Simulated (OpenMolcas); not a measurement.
# Ag⁵⁺ among point charges: CASSCF and CASPT2 levels and susceptibility, part 2 of 2

Aim: the splitting of the states of Ag⁵⁺ in the field of 5 point charges, its lowest levels with spin-orbit coupling and its magnetic susceptibility.

OpenMolcas 26.06; ANO-RCC-VDZP, DKH2, active space 6 electrons in 5 orbitals (4d), orbitals: per spin and parity. Surroundings: 5 point charges of -2 e arranged as a square pyramid (C4v), 2.4 Å from the ion, with the axial distance 2.304 Å. The steps go on from the part before.

## Step 7: CASPT2: IPEA 0.25, imaginary shift 0.1 (closed shells correlated: 4s 4p)

The input, a.inp:

```
>>> COPY JOB001 $Project.JobIph
&CASPT2
Multistate=5 1 2 3 4 5
NoMult
Frozen=14
IPEA=0.25
Imaginary=0.1
MaxIter=60
WThr=0.0 0.3 0.05
PrWF=0.5
NoMix
>>> COPY JOB002 $Project.JobIph
&CASPT2
Multistate=45 1 2 3 4 5 6 7 8 9 10 11 12 13 14 15 16 17 18 19 20 21 22
23 24 25 26 27 28 29 30 31 32 33 34 35 36 37 38 39 40 41 42 43 44 45
NoMult
Frozen=14
IPEA=0.25
Imaginary=0.1
MaxIter=60
WThr=0.0 0.3 0.05
PrWF=0.5
NoMix
>>> COPY JOB003 $Project.JobIph
&CASPT2
Multistate=50 1 2 3 4 5 6 7 8 9 10 11 12 13 14 15 16 17 18 19 20 21 22
23 24 25 26 27 28 29 30 31 32 33 34 35 36 37 38 39 40 41 42 43 44 45 46
47 48 49 50
NoMult
Frozen=14
IPEA=0.25
Imaginary=0.1
MaxIter=60
WThr=0.0 0.3 0.05
PrWF=0.5
NoMix
```

Output:

```text
Orbital specifications:
      -----------------------

      Symmetry species                           1
                                                 a
      Frozen orbitals                           14
      Inactive orbitals                          4
      Active orbitals                            5
      Secondary orbitals                        20
      Deleted orbitals                           0
      Number of basis functions                 43
Type of calculation                        SS-CASPT2
      Fock operator                              state-specific
      IPEA shift                                 0.25
      Real shift                                 0.00
      Imaginary shift                            0.10
      The input orbitals will be transformed to quasi-canonical
Reference energy:       -5316.5965175127
      E2 (Non-variational):      -0.2108680363
      Shift correction:          -0.0000611350
      E2 (Variational):          -0.2109291713
      Total energy:           -5316.8074466840
      Residual norm:              0.0000000455
      Reference weight:           0.96636
      Contributions to the CASPT2 correlation energy
      Active & Virtual Only:         -0.0591037584
      One Inactive Excited:          -0.1046699721
      Two Inactive Excited:          -0.0470943059
Reference energy:       -5316.5965175127
      E2 (Non-variational):      -0.2108680363
      Shift correction:          -0.0000611350
      E2 (Variational):          -0.2109291713
      Total energy:           -5316.8074466840
      Residual norm:              0.0000000455
      Reference weight:           0.96636
      Contributions to the CASPT2 correlation energy
      Active & Virtual Only:         -0.0591037584
      One Inactive Excited:          -0.1046699721
      Two Inactive Excited:          -0.0470943059
::    CASPT2 Root  1     Total energy:  -5316.80744668
::    CASPT2 Root  2     Total energy:  -5316.80744668
::    CASPT2 Root  3     Total energy:  -5316.80604046
::    CASPT2 Root  4     Total energy:  -5316.79457322
::    CASPT2 Root  5     Total energy:  -5316.78507337
Orbital specifications:
      -----------------------

      Symmetry species                           1
                                                 a
      Frozen orbitals                           14
      Inactive orbitals                          4
      Active orbitals                            5
      Secondary orbitals                        20
      Deleted orbitals                           0
      Number of basis functions                 43
Type of calculation                        SS-CASPT2
      Fock operator                              state-specific
      IPEA shift                                 0.25
      Real shift                                 0.00
      Imaginary shift                            0.10
      The input orbitals will be transformed to quasi-canonical
Reference energy:       -5316.4944379340
      E2 (Non-variational):      -0.2144616215
      Shift correction:          -0.0000618437
      E2 (Variational):          -0.2145234652
      Total energy:           -5316.7089613992
      Residual norm:              0.0000006509
      Reference weight:           0.96579
      Contributions to the CASPT2 correlation energy
      Active & Virtual Only:         -0.0576544017
      One Inactive Excited:          -0.1132306959
      Two Inactive Excited:          -0.0435765240
Reference energy:       -5316.4944379340
      E2 (Non-variational):      -0.2144616218
      Shift correction:          -0.0000618437
      E2 (Variational):          -0.2145234655
      Total energy:           -5316.7089613995
      Residual norm:              0.0000006509
      Reference weight:           0.96579
      Contributions to the CASPT2 correlation energy
      Active & Virtual Only:         -0.0576544013
      One Inactive Excited:          -0.1132306958
      Two Inactive Excited:          -0.0435765247
::    CASPT2 Root  1     Total energy:  -5316.70896140
::    CASPT2 Root  2     Total energy:  -5316.70896140
::    CASPT2 Root  3     Total energy:  -5316.70474591
::    CASPT2 Root  4     Total energy:  -5316.70516710
::    CASPT2 Root  5     Total energy:  -5316.70411063
::    CASPT2 Root  6     Total energy:  -5316.70411063
::    CASPT2 Root  7     Total energy:  -5316.70360450
::    CASPT2 Root  8     Total energy:  -5316.70155946
::    CASPT2 Root  9     Total energy:  -5316.70216230
::    CASPT2 Root 10     Total energy:  -5316.70216230
::    CASPT2 Root 11     Total energy:  -5316.70043071
::    CASPT2 Root 12     Total energy:  -5316.70146831
::    CASPT2 Root 13     Total energy:  -5316.70146831
::    CASPT2 Root 14     Total energy:  -5316.69586206
::    CASPT2 Root 15     Total energy:  -5316.69920650
::    CASPT2 Root 16     Total energy:  -5316.69313205
::    CASPT2 Root 17     Total energy:  -5316.69205916
::    CASPT2 Root 18     Total energy:  -5316.69205915
::    CASPT2 Root 19     Total energy:  -5316.69165639
::    CASPT2 Root 20     Total energy:  -5316.69165639
::    CASPT2 Root 21     Total energy:  -5316.68826561
::    CASPT2 Root 22     Total energy:  -5316.67950345
::    CASPT2 Root 23     Total energy:  -5316.68061607
::    CASPT2 Root 24     Total energy:  -5316.67998254
::    CASPT2 Root 25     Total energy:  -5316.67998254
::    CASPT2 Root 26     Total energy:  -5316.67387787
::    CASPT2 Root 27     Total energy:  -5316.67304057
::    CASPT2 Root 28     Total energy:  -5316.67304057
::    CASPT2 Root 29     Total energy:  -5316.67313500
::    CASPT2 Root 30     Total energy:  -5316.67247043
Orbital specifications:
      -----------------------

      Symmetry species                           1
                                                 a
      Frozen orbitals                           14
      Inactive orbitals                          4
      Active orbitals                            5
      Secondary orbitals                        20
      Deleted orbitals                           0
      Number of basis functions                 43
Type of calculation                        SS-CASPT2
      Fock operator                              state-specific
      IPEA shift                                 0.25
      Real shift                                 0.00
      Imaginary shift                            0.10
      The input orbitals will be transformed to quasi-canonical
Reference energy:       -5316.4444241536
      E2 (Non-variational):      -0.2123783612
      Shift correction:          -0.0000588756
      E2 (Variational):          -0.2124372368
      Total energy:           -5316.6568613904
      Residual norm:              0.0000003808
      Reference weight:           0.96674
      Contributions to the CASPT2 correlation energy
      Active & Virtual Only:         -0.0565279730
      One Inactive Excited:          -0.1124536380
      Two Inactive Excited:          -0.0433967502
Reference energy:       -5316.4432895797
      E2 (Non-variational):      -0.2151173645
      Shift correction:          -0.0000621123
      E2 (Variational):          -0.2151794769
      Total energy:           -5316.6584690566
      Residual norm:              0.0000004707
      Reference weight:           0.96568
      Contributions to the CASPT2 correlation energy
      Active & Virtual Only:         -0.0567830076
      One Inactive Excited:          -0.1168134695
      Two Inactive Excited:          -0.0415208874
::    CASPT2 Root  1     Total energy:  -5316.65686139
::    CASPT2 Root  2     Total energy:  -5316.65846906
::    CASPT2 Root  3     Total energy:  -5316.65846906
::    CASPT2 Root  4     Total energy:  -5316.65672145
::    CASPT2 Root  5     Total energy:  -5316.65658519
::    CASPT2 Root  6     Total energy:  -5316.65443681
::    CASPT2 Root  7     Total energy:  -5316.65330191
::    CASPT2 Root  8     Total energy:  -5316.65330191
::    CASPT2 Root  9     Total energy:  -5316.65020567
::    CASPT2 Root 10     Total energy:  -5316.65141668
::    CASPT2 Root 11     Total energy:  -5316.64959017
::    CASPT2 Root 12     Total energy:  -5316.64959017
::    CASPT2 Root 13     Total energy:  -5316.65046108
::    CASPT2 Root 14     Total energy:  -5316.64090793
::    CASPT2 Root 15     Total energy:  -5316.63991161
::    CASPT2 Root 16     Total energy:  -5316.63991161
::    CASPT2 Root 17     Total energy:  -5316.63959437
::    CASPT2 Root 18     Total energy:  -5316.64196902
::    CASPT2 Root 19     Total energy:  -5316.64271646
::    CASPT2 Root 20     Total energy:  -5316.64033588
::    CASPT2 Root 21     Total energy:  -5316.63858253
::    CASPT2 Root 22     Total energy:  -5316.63858253
::    CASPT2 Root 23     Total energy:  -5316.62826195
::    CASPT2 Root 24     Total energy:  -5316.63497080
::    CASPT2 Root 25     Total energy:  -5316.62477284
::    CASPT2 Root 26     Total energy:  -5316.62322181
::    CASPT2 Root 27     Total energy:  -5316.62322181
::    CASPT2 Root 28     Total energy:  -5316.60889604
::    CASPT2 Root 29     Total energy:  -5316.60067930
::    CASPT2 Root 30     Total energy:  -5316.60067930
```

Time for this run: 9.2 s (1 thread of Arm Neoverse V1, shared host).

SS-CASPT2: lowest energy less the reference's lowest, -0.2109 hartree; reference weights 0.958 to 0.967.

States without spin-orbit coupling:

| state | degeneracy | E (cm-1) | free-ion L (%) |
| --- | --- | --- | --- |
| quintet | 2 | 0 | D (100) |
| quintet | 1 | 309 | D (100) |
| quintet | 1 | 2825 | D (100) |
| quintet | 1 | 4910 | D (100) |
| triplet | 2 | 21615 | H (90) |
| triplet | 1 | 22448 | H (85) |
| triplet | 1 | 22540 | H (89) |
| triplet | 2 | 22680 | H (90) |
| triplet | 1 | 22791 | H (76) |
| triplet | 2 | 23107 | H (80) |
| triplet | 1 | 23240 | H (94) |
| triplet | 2 | 23260 | P (55) |
| triplet | 1 | 23487 | H (86) |
| triplet | 1 | 23756 | P (86) |
| triplet | 1 | 24490 | F (71) |
| triplet | 1 | 25089 | F (83) |
| triplet | 2 | 25325 | F (56) |
| triplet | 2 | 25413 | F (75) |
| triplet | 1 | 26157 | F (74) |
| triplet | 1 | 27836 | G (70) |
| triplet | 2 | 27975 | G (79) |
| triplet | 1 | 28080 | G (97) |
| triplet | 1 | 29315 | G (73) |
| triplet | 1 | 29478 | G (92) |

With spin-orbit coupling:

| E (cm-1) | Degeneracy | 2S+1 | g |
| --- | --- | --- | --- |
| 0 | 1 | 5 |  |
| 56 | 2 | 5 | 0.00 0.00 3.11 |
| 220 | 1 | 5 |  |
| 300 | 1 | 5 |  |
| 720 | 2 | 5 | 0.00 0.00 9.68 |
| 2870 | 1 | 5 |  |
| 3030 | 2 | 5 | 0.00 0.00 4.12 |
| 3320 | 1 | 5 |  |
| 3390 | 1 | 5 |  |
| 3530 | 1 | 5 |  |
| 3610 | 1 | 5 |  |
| 4700 | 2 | 5 | 0.00 0.00 3.05 |
| 4840 | 1 | 5 |  |
| 5170 | 2 | 5 | 0.00 0.00 5.71 |
| 5710 | 1 | 5 |  |
| 7580 | 1 | 5 |  |
| 7990 | 2 | 5 | 0.00 0.00 0.84 |
| 8680 | 1 | 5 |  |
| 8720 | 1 | 5 |  |
| 21540 | 1 | 3 |  |
| 21590 | 1 | 3 |  |
| 21700 | 2 | 3 | 0.00 0.00 1.10 |
| 22260 | 1 | 3 |  |
| 22960 | 1 | 3 |  |

Powder χT (cm³ K/mol): 0.28 at 2 K, 0.69 at 5 K, 1.38 at 10 K, 2.63 at 20 K, 4.28 at 50 K, 4.86 at 100 K, 5.06 at 150 K, 5.17 at 200 K, 5.23 at 250 K, 5.28 at 300 K.

## Step 8: The methods side by side

A. CASSCF
B. SS-CASPT2, IPEA 0.25, imaginary shift 0.1 (closed shells correlated: 4s 4p)

| method | ground state | first state of that spin (cm-1) | first gap with spin-orbit (cm-1) | χT at 300 K |
| --- | --- | --- | --- | --- |
| A | quintet | quintet 288.8 | 57.5 | 5.29 |
| B | quintet | quintet 308.6 | 56.1 | 5.28 |

## Step 9: Results

The summary covers parts 1 to 2.

| quantity | value |
| --- | --- |
| method | SS-CASPT2, IPEA 0.25, imaginary shift 0.1 (closed shells correlated: 4s 4p) |
| spin-free ground state | quintet, 2-fold in its orbital part |
| first state of the same spin within the active space | quintet at 309 cm⁻¹ |
| lowest level | 1-fold |
| next level | 56.1 cm⁻¹ |
| χT at 300 K | 5.28 cm³ K/mol |
| effective moment at 300 K | 6.50 μB |

Cost by method:

| method | time of its own steps | time with the reference |
| --- | --- | --- |
| A. CASSCF | 25 s | 25 s |
| B. SS-CASPT2, IPEA 0.25, imaginary shift 0.1, +4s 4p | 9.2 s | 34 s |

Times are of one thread on a shared host.

In words: The spin-free ground state (quintet) comes to 100 % from free-ion D terms and keeps the highest spin of the shell. χT at 300 K is 5.28, against 3.01 cm³ K/mol for the spin alone, so orbital moment adds to it. An active space of the d shell alone favours high spin; real ions in strong fields can be low spin. The field of point charges can differ much from that of real complexes. With metal d orbitals alone active, the gaps between spin states are rough; where two lie within a few thousand cm-1, their order is open. Point charges carry no covalency, so the field is a model and not that of real ligands.
